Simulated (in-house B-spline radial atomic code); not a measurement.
# Ac: excited configurations

How much energy does it take to promote electrons of Ac to other shells? Each configuration is solved by itself and compared with the reference.

Method: Dirac-Hartree-Fock, average of configuration, Fermi nucleus, basis-set limit. Code: in-house B-spline radial atomic code version 1.

### Step 1. What is computed

* element: actinium (Z = 89)
* charge: 0
* electrons: 89
* configuration: [Rn] 6d1 7s2
* Hamiltonian: Dirac-Coulomb
* nucleus: Fermi, rms radius 5.670 fm

The outer shells:

[Rn] 6d1 7s2
```
[Rn] core
6d [↑ ][  ][  ][  ][  ]
7s [↑↓]
```

The boxes draw the filling by Hund's rule, which heavy ions in jj coupling don't follow; these runs average over all states of the configuration.

The run's settings:

```ini
Z = 89
electrons = 89.0
configuration = [Rn] 6d1 7s2
hamiltonian = dirac
method = hf
spin_polarised = False
nucleus = fermi
rms_radius = 5.669742287528599
mass_number = 227
atomic_mass = 227.027750594
speed_of_light = 137.035999084
```

This reference run was done before. Its total energy is -25762.251738 hartree, and its levels are (the highest eight at most):

```csv
orbital,occupation,energy (eV),<r> (bohr)
5d3/2,4,-96.656,0.9448
5d5/2,6,-90.176,0.9738
6s1/2,2,-50.378,1.626
6p1/2,2,-31.298,1.819
6p3/2,4,-23.851,2.049
7s1/2,2,-5.186,4.602
6d3/2,0.4,-4.881,3.428
6d5/2,0.6,-4.694,3.556
```

### Step 2. Configuration [Rn] 7s2 9s1

Changes to the settings of step 1:

```diff
@@ -2,3 +2,3 @@
 electrons = 89.0
-configuration = [Rn] 6d1 7s2
+configuration = [Rn] 7s2 9s1
 hamiltonian = dirac
```

The program writes no log. Results of the run, from its result record (rounded, main fields):

```text
{
  "status": "converged",
  "scf [iteration, energy, orbital gradient]": [
    [1, -25760.4029862, 1.46],
    [2, -25762.0176381, 0.104],
    [3, -25762.1215108, 0.0349],
    [4, -25762.1303271, 0.0151],
    [5, -25762.1319166, 0.00301],
    [6, -25762.1320233, 0.000607],
    [7, -25762.1320305, 0.000133],
    [8, -25762.1320314, 3.99e-05],
    [9, -25762.1320315, 2.83e-06],
    [10, -25762.1320315, 2.84e-07]
  ],
  "energy [hartree]": {"total": -25762.1320315, "kinetic": 30973.1342569, "nuclear": -65961.0752475, "coulomb": 9664.71759525, "exact_exchange": -438.908636153},
  "breit [hartree]": {"gaunt": 37.23852, "retardation": -3.936658, "frequency_dependence": -0.8514054},
  "qed [hartree]": {"self_energy": 29.40171, "uehling": -6.978594, "wichmann_kroll": 0.3572064},
  "recoil [hartree]": 0.03598607,
  "total_with_corrections [hartree]": -25706.8652616,
  "orbitals [hartree, bohr; first row names the columns]": [
    ["name", "occ", "eps", "<r>"],
    ["1s1/2", 2.0, -3951.3571, 0.014332],
    ["2s1/2", 2.0, -735.55124, 0.05943],
    ["2p1/2", 2.0, -707.43398, 0.048395],
    ["2p3/2", 4.0, -587.85571, 0.058177],
    ["3s1/2", 2.0, -186.52481, 0.15444],
    ["3p1/2", 2.0, -173.81073, 0.14553],
    ["3p3/2", 4.0, -146.20557, 0.16311],
    ["3d3/2", 4.0, -125.97921, 0.14118],
    ["3d5/2", 6.0, -120.33065, 0.14643],
    ["4s1/2", 2.0, -48.117311, 0.3373],
    ["4p1/2", 2.0, -42.411484, 0.33662],
    ["4p3/2", 4.0, -35.248779, 0.37092],
    ["4d3/2", 4.0, -26.063463, 0.36986],
    ["4d5/2", 6.0, -24.724908, 0.38056],
    ["5s1/2", 2.0, -10.984204, 0.71922],
    ["5p1/2", 2.0, -8.7453962, 0.7528],
    ["5p3/2", 4.0, -7.1430223, 0.82846],
    ["4f5/2", 6.0, -12.639518, 0.37534],
    ["4f7/2", 8.0, -12.306419, 0.38077],
    ["5d3/2", 4.0, -3.7517839, 0.94494],
    ["5d5/2", 6.0, -3.5137326, 0.97392],
    ["6s1/2", 2.0, -2.0520181, 1.6186],
    ["6p1/2", 2.0, -1.3423232, 1.806],
    ["6p3/2", 4.0, -1.0646155, 2.0267],
    ["7s1/2", 2.0, -0.33616639, 4.1127],
    ["9s1/2", 1.0, -0.036610534, 20.83]
  ],
  "sum_r [bohr^k]": {"-1": 741.2463, "1": 74.95768, "2": 573.0249},
  "energy_minus_base [hartree]": 0.11970676,
  "energy_minus_base_with_corrections [hartree]": 0.12057978
}
```

Wall time 8.4 s (1 thread, shared host).

energy_minus_base is the energy less that of the reference run.

### Step 3. Run with [Xe] 4f14 5d10 6s2 6p5 6d1 7s2 9d1

Changes to the settings of step 2:

```diff
@@ -2,3 +2,3 @@
 electrons = 89.0
-configuration = [Rn] 7s2 9s1
+configuration = [Xe] 4f14 5d10 6s2 6p5 6d1 7s2 9d1
 hamiltonian = dirac
```

Results of the run:

```text
{
  "status": "converged",
  "scf [iteration, energy, orbital gradient]": [
    [1, -25759.1224478, 1.46],
    [2, -25761.2159541, 0.101],
    [3, -25761.3462077, 0.0352],
    [4, -25761.3629401, 0.0152],
    [5, -25761.3665845, 0.00323],
    [6, -25761.3668415, 0.000547],
    [7, -25761.3668657, 0.000151],
    [8, -25761.3668708, 6.16e-05],
    [9, -25761.3668718, 1.76e-05],
    [10, -25761.3668718, 4.49e-06],
    [11, -25761.3668718, 7.91e-07]
  ],
  "energy [hartree]": {"total": -25761.3668718, "kinetic": 30972.1588693, "nuclear": -65947.8069416, "coulomb": 9652.62697076, "exact_exchange": -438.345770267},
  "breit [hartree]": {"gaunt": 37.23618, "retardation": -3.936318, "frequency_dependence": -0.8512634},
  "qed [hartree]": {"self_energy": 29.40169, "uehling": -6.978643, "wichmann_kroll": 0.3572081},
  "recoil [hartree]": 0.03598656,
  "total_with_corrections [hartree]": -25706.1020393,
  "orbitals [hartree, bohr; first row names the columns]": [
    ["name", "occ", "eps", "<r>"],
    ["1s1/2", 2.0, -3951.5049, 0.014332],
    ["2s1/2", 2.0, -735.69313, 0.05943],
    ["2p1/2", 2.0, -707.57624, 0.048395],
    ["2p3/2", 4.0, -587.99737, 0.058176],
    ["3s1/2", 2.0, -186.66487, 0.15444],
    ["3p1/2", 2.0, -173.95022, 0.14553],
    ["3p3/2", 4.0, -146.34521, 0.16311],
    ["3d3/2", 4.0, -126.11951, 0.14118],
    ["3d5/2", 6.0, -120.47094, 0.14643],
    ["4s1/2", 2.0, -48.256269, 0.3373],
    ["4p1/2", 2.0, -42.549761, 0.33663],
    ["4p3/2", 4.0, -35.387042, 0.37092],
    ["4d3/2", 4.0, -26.202935, 0.36984],
    ["4d5/2", 6.0, -24.864385, 0.38054],
    ["5s1/2", 2.0, -11.119302, 0.7192],
    ["5p1/2", 2.0, -8.8796221, 0.75339],
    ["5p3/2", 4.0, -7.2768992, 0.82922],
    ["4f5/2", 6.0, -12.778701, 0.37531],
    ["4f7/2", 8.0, -12.44563, 0.38074],
    ["5d3/2", 4.0, -3.8846189, 0.94253],
    ["5d5/2", 6.0, -3.6467144, 0.97138],
    ["6s1/2", 2.0, -2.1288046, 1.6039],
    ["6p1/2", 1.6667, -1.4419476, 1.7878],
    ["6p3/2", 3.3333, -1.1610631, 1.9982],
    ["6d3/2", 0.4, -0.41655033, 2.9416],
    ["6d5/2", 0.6, -0.40288554, 3.0361],
    ["7s1/2", 2.0, -0.37750137, 3.9926],
    ["9d3/2", 0.4, -0.018791868, 37.804],
    ["9d5/2", 0.6, -0.018666448, 38.113]
  ],
  "sum_r [bohr^k]": {"-1": 741.0972, "1": 92.74586, "2": 1717.426},
  "energy_minus_base [hartree]": 0.884866498,
  "energy_minus_base_with_corrections [hartree]": 0.883802125
}
```

It took 15 s on 1 thread, shared host.

### Step 4. Configuration [Rn] 7s2 10g1

Changes to the settings of step 3:

```diff
@@ -2,3 +2,3 @@
 electrons = 89.0
-configuration = [Xe] 4f14 5d10 6s2 6p5 6d1 7s2 9d1
+configuration = [Rn] 7s2 10g1
 hamiltonian = dirac
```

Results of the run:

```text
{
  "status": "converged",
  "warnings": ["10g7/2 reaches the box edge", "10g9/2 reaches the box edge"],
  "scf [iteration, energy, orbital gradient]": [
    [1, -25760.3656699, 1.46],
    [2, -25761.989123, 0.104],
    [3, -25762.090187, 0.0348],
    [4, -25762.0985812, 0.0151],
    [5, -25762.1002939, 0.00297],
    [6, -25762.1004097, 0.000609],
    [7, -25762.1004194, 0.000138],
    [8, -25762.1004206, 4.37e-05],
    [9, -25762.1004208, 3.31e-06],
    [10, -25762.1004208, 4.49e-07]
  ],
  "energy [hartree]": {"total": -25762.1004208, "kinetic": 30973.0985171, "nuclear": -65956.7220728, "coulomb": 9660.42995745, "exact_exchange": -438.906822472},
  "breit [hartree]": {"gaunt": 37.23852, "retardation": -3.936658, "frequency_dependence": -0.8514066},
  "qed [hartree]": {"self_energy": 29.40169, "uehling": -6.978589, "wichmann_kroll": 0.3572062},
  "recoil [hartree]": 0.03598602,
  "total_with_corrections [hartree]": -25706.8336747,
  "orbitals [hartree, bohr; first row names the columns]": [
    ["name", "occ", "eps", "<r>"],
    ["1s1/2", 2.0, -3951.406, 0.014332],
    ["2s1/2", 2.0, -735.60004, 0.05943],
    ["2p1/2", 2.0, -707.4828, 0.048395],
    ["2p3/2", 4.0, -587.90452, 0.058177],
    ["3s1/2", 2.0, -186.5736, 0.15444],
    ["3p1/2", 2.0, -173.85953, 0.14553],
    ["3p3/2", 4.0, -146.25437, 0.16311],
    ["3d3/2", 4.0, -126.02801, 0.14118],
    ["3d5/2", 6.0, -120.37945, 0.14643],
    ["4s1/2", 2.0, -48.16608, 0.3373],
    ["4p1/2", 2.0, -42.46027, 0.33662],
    ["4p3/2", 4.0, -35.297564, 0.37092],
    ["4d3/2", 4.0, -26.112247, 0.36986],
    ["4d5/2", 6.0, -24.773693, 0.38056],
    ["5s1/2", 2.0, -11.032919, 0.71922],
    ["5p1/2", 2.0, -8.7941362, 0.75279],
    ["5p3/2", 4.0, -7.1917521, 0.82845],
    ["4f5/2", 6.0, -12.688302, 0.37534],
    ["4f7/2", 8.0, -12.355202, 0.38077],
    ["5d3/2", 4.0, -3.8004889, 0.94493],
    ["5d5/2", 6.0, -3.5624329, 0.97391],
    ["6s1/2", 2.0, -2.1005011, 1.6186],
    ["6p1/2", 2.0, -1.3908176, 1.8058],
    ["6p3/2", 4.0, -1.1130249, 2.0261],
    ["7s1/2", 2.0, -0.38307519, 4.1096],
    ["10g7/2", 0.44444, -0.0049971521, 138.92],
    ["10g9/2", 0.55556, -0.0049971533, 138.92]
  ],
  "sum_r [bohr^k]": {"-1": 741.1973, "1": 193.0397, "2": 21798.74},
  "energy_minus_base [hartree]": 0.151317542,
  "energy_minus_base_with_corrections [hartree]": 0.152166731
}
```

Wall time 14 s (1 thread, shared host).

Radial density 4πr²n(r) and radial functions P(r) = rR(r):

| r (bohr) | 4πr²n | 7s1/2 | 10g9/2 |
| --- | --- | --- | --- |
| 0.00322 | 77.03 | 0.0376 | 0.0000 |
| 0.00582 | 119.9 | 0.0419 | 0.0000 |
| 0.0105 | 134.7 | 0.0292 | 0.0000 |
| 0.0190 | 119.1 | -0.0137 | 0.0000 |
| 0.0343 | 157.9 | -0.0616 | 0.0000 |
| 0.0621 | 149.5 | -0.0149 | 0.0000 |
| 0.112 | 161.4 | 0.0898 | 0.0000 |
| 0.203 | 101.2 | -0.0686 | 0.0000 |
| 0.366 | 104.0 | -0.0194 | 0.0000 |
| 0.662 | 35.96 | 0.1517 | 0.0000 |
| 1.20 | 13.53 | -0.2819 | 0.0000 |
| 2.16 | 4.230 | 0.1559 | 0.0001 |
| 3.90 | 0.8062 | 0.5774 | 0.0012 |
| 7.06 | 0.06442 | 0.1792 | 0.0097 |
| 12.8 | 0.002167 | 0.0048 | 0.0461 |
| 23.0 | 0.0001534 | 0.0000 | 0.0124 |
| 41.6 | 3.841e-07 | 0.0000 | 0.0006 |
| 75.2 | 0.005584 | 0.0000 | -0.0747 |
| 136 | 0.001525 | 0.0000 | -0.0390 |
| 243 | 3.529e-06 | 0.0000 | -0.0019 |

Clear maxima of the radial density (full grid of the record): 0.011, 0.046, 0.11, 0.27, 17, 31, 75, 183 bohr.

### Step 5. Configuration [Xe] 4f14 5d9 6s2 6p6 6d1 6f1 7s2

Changes to the settings of step 4:

```diff
@@ -2,3 +2,3 @@
 electrons = 89.0
-configuration = [Rn] 7s2 10g1
+configuration = [Xe] 4f14 5d9 6s2 6p6 6d1 6f1 7s2
 hamiltonian = dirac
```

Results of the run:

```text
{
  "status": "converged",
  "scf [iteration, energy, orbital gradient]": [
    [1, -25756.4257389, 1.46],
    [2, -25758.7269075, 0.0933],
    [3, -25759.0256785, 0.0358],
    [4, -25759.0506401, 0.0152],
    [5, -25759.0560831, 0.00358],
    [6, -25759.0541879, 0.00291],
    [7, -25759.0546507, 0.0011],
    [8, -25759.0547111, 0.000196],
    [9, -25759.0547102, 4.87e-05],
    [10, -25759.0547103, 2.1e-05],
    [11, -25759.0547103, 2.58e-06],
    [12, -25759.0547103, 2.26e-07]
  ],
  "energy [hartree]": {"total": -25759.0547103, "kinetic": 30970.6420904, "nuclear": -65925.1331503, "coulomb": 9633.05679984, "exact_exchange": -437.620450268},
  "breit [hartree]": {"gaunt": 37.23863, "retardation": -3.936618, "frequency_dependence": -0.851613},
  "qed [hartree]": {"self_energy": 29.40373, "uehling": -6.979, "wichmann_kroll": 0.3572271},
  "recoil [hartree]": 0.03598743,
  "total_with_corrections [hartree]": -25703.7863575,
  "orbitals [hartree, bohr; first row names the columns]": [
    ["name", "occ", "eps", "<r>"],
    ["1s1/2", 2.0, -3951.7711, 0.014332],
    ["2s1/2", 2.0, -735.97337, 0.05943],
    ["2p1/2", 2.0, -707.85522, 0.048395],
    ["2p3/2", 4.0, -588.27736, 0.058176],
    ["3s1/2", 2.0, -186.9367, 0.15443],
    ["3p1/2", 2.0, -174.2232, 0.14552],
    ["3p3/2", 4.0, -146.61637, 0.16311],
    ["3d3/2", 4.0, -126.39078, 0.14118],
    ["3d5/2", 6.0, -120.74188, 0.14643],
    ["4s1/2", 2.0, -48.515648, 0.33726],
    ["4p1/2", 2.0, -42.808411, 0.33658],
    ["4p3/2", 4.0, -35.644297, 0.37084],
    ["4d3/2", 4.0, -26.454822, 0.37011],
    ["4d5/2", 6.0, -25.115908, 0.38083],
    ["5s1/2", 2.0, -11.322804, 0.7165],
    ["5p1/2", 2.0, -9.0627589, 0.74906],
    ["5p3/2", 4.0, -7.4411123, 0.82328],
    ["4f5/2", 6.0, -13.032868, 0.375],
    ["4f7/2", 8.0, -12.699595, 0.38041],
    ["5d3/2", 3.6, -4.0527548, 0.93319],
    ["5d5/2", 5.4, -3.8097966, 0.96064],
    ["6s1/2", 2.0, -2.219969, 1.581],
    ["6p1/2", 2.0, -1.4834419, 1.7525],
    ["6p3/2", 4.0, -1.1818211, 1.9567],
    ["6d3/2", 0.4, -0.41106084, 2.8195],
    ["6d5/2", 0.6, -0.39640548, 2.9118],
    ["6f5/2", 0.42857, -0.031052903, 18.128],
    ["6f7/2", 0.57143, -0.030865585, 18.213],
    ["7s1/2", 2.0, -0.3550608, 3.9347]
  ],
  "sum_r [bohr^k]": {"-1": 740.8424, "1": 73.24808, "2": 463.4806},
  "energy_minus_base [hartree]": 3.197028,
  "energy_minus_base_with_corrections [hartree]": 3.19948393
}
```

Run time: 11 s. Hardware: 1 thread, shared host.

### Step 6. [Xe] 4f14 5d9 6s2 6p6 6d1 7s2 10p1

Changes to the settings of step 5:

```diff
@@ -2,3 +2,3 @@
 electrons = 89.0
-configuration = [Xe] 4f14 5d9 6s2 6p6 6d1 6f1 7s2
+configuration = [Xe] 4f14 5d9 6s2 6p6 6d1 7s2 10p1
 hamiltonian = dirac
```

Results of the run:

```text
{
  "status": "converged",
  "scf [iteration, energy, orbital gradient]": [
    [1, -25756.4258503, 1.46],
    [2, -25758.8518596, 0.0933],
    [3, -25759.0151011, 0.0357],
    [4, -25759.0379336, 0.0152],
    [5, -25759.0419985, 0.0033],
    [6, -25759.0423342, 0.000685],
    [7, -25759.0423519, 0.00023],
    [8, -25759.0423542, 1.91e-05],
    [9, -25759.0423542, 5.34e-06],
    [10, -25759.0423542, 1.91e-06],
    [11, -25759.0423542, 1.62e-07]
  ],
  "energy [hartree]": {"total": -25759.0423542, "kinetic": 30970.6366138, "nuclear": -65922.2057818, "coulomb": 9630.1463507, "exact_exchange": -437.619536978},
  "breit [hartree]": {"gaunt": 37.2387, "retardation": -3.936627, "frequency_dependence": -0.851615},
  "qed [hartree]": {"self_energy": 29.40375, "uehling": -6.979003, "wichmann_kroll": 0.3572273},
  "recoil [hartree]": 0.03598744,
  "total_with_corrections [hartree]": -25703.7739347,
  "orbitals [hartree, bohr; first row names the columns]": [
    ["name", "occ", "eps", "<r>"],
    ["1s1/2", 2.0, -3951.8041, 0.014332],
    ["2s1/2", 2.0, -736.00651, 0.05943],
    ["2p1/2", 2.0, -707.88833, 0.048395],
    ["2p3/2", 4.0, -588.3105, 0.058176],
    ["3s1/2", 2.0, -186.97001, 0.15443],
    ["3p1/2", 2.0, -174.2565, 0.14552],
    ["3p3/2", 4.0, -146.64968, 0.16311],
    ["3d3/2", 4.0, -126.42406, 0.14118],
    ["3d5/2", 6.0, -120.77516, 0.14643],
    ["4s1/2", 2.0, -48.54896, 0.33726],
    ["4p1/2", 2.0, -42.841718, 0.33658],
    ["4p3/2", 4.0, -35.677598, 0.37084],
    ["4d3/2", 4.0, -26.488112, 0.37011],
    ["4d5/2", 6.0, -25.149194, 0.38083],
    ["5s1/2", 2.0, -11.356119, 0.71649],
    ["5p1/2", 2.0, -9.0960389, 0.74905],
    ["5p3/2", 4.0, -7.4743132, 0.82326],
    ["4f5/2", 6.0, -13.06615, 0.375],
    ["4f7/2", 8.0, -12.732855, 0.38041],
    ["5d3/2", 3.6, -4.0858289, 0.93314],
    ["5d5/2", 5.4, -3.8427482, 0.96058],
    ["6s1/2", 2.0, -2.2525314, 1.5806],
    ["6p1/2", 2.0, -1.5157497, 1.752],
    ["6p3/2", 4.0, -1.2138682, 1.956],
    ["6d3/2", 0.4, -0.44249061, 2.8163],
    ["6d5/2", 0.6, -0.42772278, 2.9087],
    ["7s1/2", 2.0, -0.38603536, 3.9298],
    ["10p1/2", 0.33333, -0.019067014, 38.688],
    ["10p3/2", 0.66667, -0.018329641, 40.267]
  ],
  "sum_r [bohr^k]": {"-1": 740.8095, "1": 94.79391, "2": 1856.339},
  "energy_minus_base [hartree]": 3.20938409,
  "energy_minus_base_with_corrections [hartree]": 3.21190669
}
```

It took 15 s on 1 thread, shared host.

### Step 7. Configuration [Rn] 7s2 11p1

Changes to the settings of step 6:

```diff
@@ -2,3 +2,3 @@
 electrons = 89.0
-configuration = [Xe] 4f14 5d9 6s2 6p6 6d1 7s2 10p1
+configuration = [Rn] 7s2 11p1
 hamiltonian = dirac
```

Results of the run:

```text
{
  "status": "converged",
  "scf [iteration, energy, orbital gradient]": [
    [1, -25760.3748582, 1.46],
    [2, -25761.9962517, 0.104],
    [3, -25762.097942, 0.0348],
    [4, -25762.1064628, 0.0151],
    [5, -25762.1081514, 0.00298],
    [6, -25762.1082677, 0.000605],
    [7, -25762.108277, 0.000144],
    [8, -25762.1082783, 4.85e-05],
    [9, -25762.1082784, 4.49e-06],
    [10, -25762.1082784, 7.14e-07]
  ],
  "energy [hartree]": {"total": -25762.1082784, "kinetic": 30973.1061902, "nuclear": -65957.8896925, "coulomb": 9661.5824898, "exact_exchange": -438.907265916},
  "breit [hartree]": {"gaunt": 37.23852, "retardation": -3.936658, "frequency_dependence": -0.8514069},
  "qed [hartree]": {"self_energy": 29.40169, "uehling": -6.978588, "wichmann_kroll": 0.3572062},
  "recoil [hartree]": 0.03598604,
  "total_with_corrections [hartree]": -25706.8415312,
  "orbitals [hartree, bohr; first row names the columns]": [
    ["name", "occ", "eps", "<r>"],
    ["1s1/2", 2.0, -3951.3928, 0.014332],
    ["2s1/2", 2.0, -735.58692, 0.05943],
    ["2p1/2", 2.0, -707.46968, 0.048395],
    ["2p3/2", 4.0, -587.8914, 0.058177],
    ["3s1/2", 2.0, -186.56048, 0.15444],
    ["3p1/2", 2.0, -173.84642, 0.14553],
    ["3p3/2", 4.0, -146.24126, 0.16311],
    ["3d3/2", 4.0, -126.0149, 0.14118],
    ["3d5/2", 6.0, -120.36634, 0.14643],
    ["4s1/2", 2.0, -48.152969, 0.3373],
    ["4p1/2", 2.0, -42.447161, 0.33662],
    ["4p3/2", 4.0, -35.284456, 0.37092],
    ["4d3/2", 4.0, -26.099137, 0.36986],
    ["4d5/2", 6.0, -24.760583, 0.38056],
    ["5s1/2", 2.0, -11.019818, 0.71922],
    ["5p1/2", 2.0, -8.7810393, 0.75279],
    ["5p3/2", 4.0, -7.1786571, 0.82845],
    ["4f5/2", 6.0, -12.675193, 0.37534],
    ["4f7/2", 8.0, -12.342093, 0.38077],
    ["5d3/2", 4.0, -3.7873964, 0.94493],
    ["5d5/2", 6.0, -3.5493411, 0.97391],
    ["6s1/2", 2.0, -2.0874521, 1.6186],
    ["6p1/2", 2.0, -1.3777869, 1.8058],
    ["6p3/2", 4.0, -1.1000078, 2.0262],
    ["7s1/2", 2.0, -0.37036716, 4.1113],
    ["11p1/2", 0.33333, -0.013130525, 56.414],
    ["11p3/2", 0.66667, -0.012717402, 58.27]
  ],
  "sum_r [bohr^k]": {"-1": 741.2105, "1": 111.7734, "2": 3798.276},
  "energy_minus_base [hartree]": 0.143459899,
  "energy_minus_base_with_corrections [hartree]": 0.144310179
}
```

Run time: 12 s. Hardware: 1 thread, shared host.

### Step 8. Energies above the reference

| net move | configuration | energy above the reference (eV) | with Breit, QED, recoil (eV) | largest <r> (bohr) |
| --- | --- | --- | --- | --- |
| 6d → 9s | [Rn] 7s2 9s1 | 3.257 | 3.281 | 20.8 |
| 6d → 11p | [Rn] 7s2 11p1 | 3.904 | 3.927 | 58.3 |
| 6d → 10g | [Rn] 7s2 10g1 | 4.118 | 4.141 | 139 |
| 6p → 9d | [Xe] 4f14 5d10 6s2 6p5 6d1 7s2 9d1 | 24.078 | 24.049 | 38.1 |
| 5d → 6f | [Xe] 4f14 5d9 6s2 6p6 6d1 6f1 7s2 | 86.996 | 87.062 | 18.2 |
| 5d → 10p | [Xe] 4f14 5d9 6s2 6p6 6d1 7s2 10p1 | 87.332 | 87.400 | 40.3 |

Quantum defects of the promoted electron, δ = n − ζ/√(−2ε) with ζ = 1 and ε its orbital energy in hartree:

| promotion | δ |
| --- | --- |
| 6d → 9s | 5.304 |
| 6d → 11p | 4.763 |
| 6p → 9d | 3.831 |
| 5d → 10p | 4.812 |

The energies run from 3.257 eV (6d → 9s) to 87.332 eV (5d → 10p). 3 of them lie more than 2 % above the ionisation threshold that Koopmans' theorem gives (4.694 eV), where such states can decay by emitting an electron. Of those tabulated, the defect is largest for 9s (5.30) and least for 9d (3.83): low angular momentum penetrates the core, high angular momentum stays outside it. Two partly filled shells share a symmetry and can mix in the average, which may lower the energy, for: 6p → 9d; 5d → 6f; 5d → 10p. These are averages over configurations, without correlation, not spectroscopic levels.
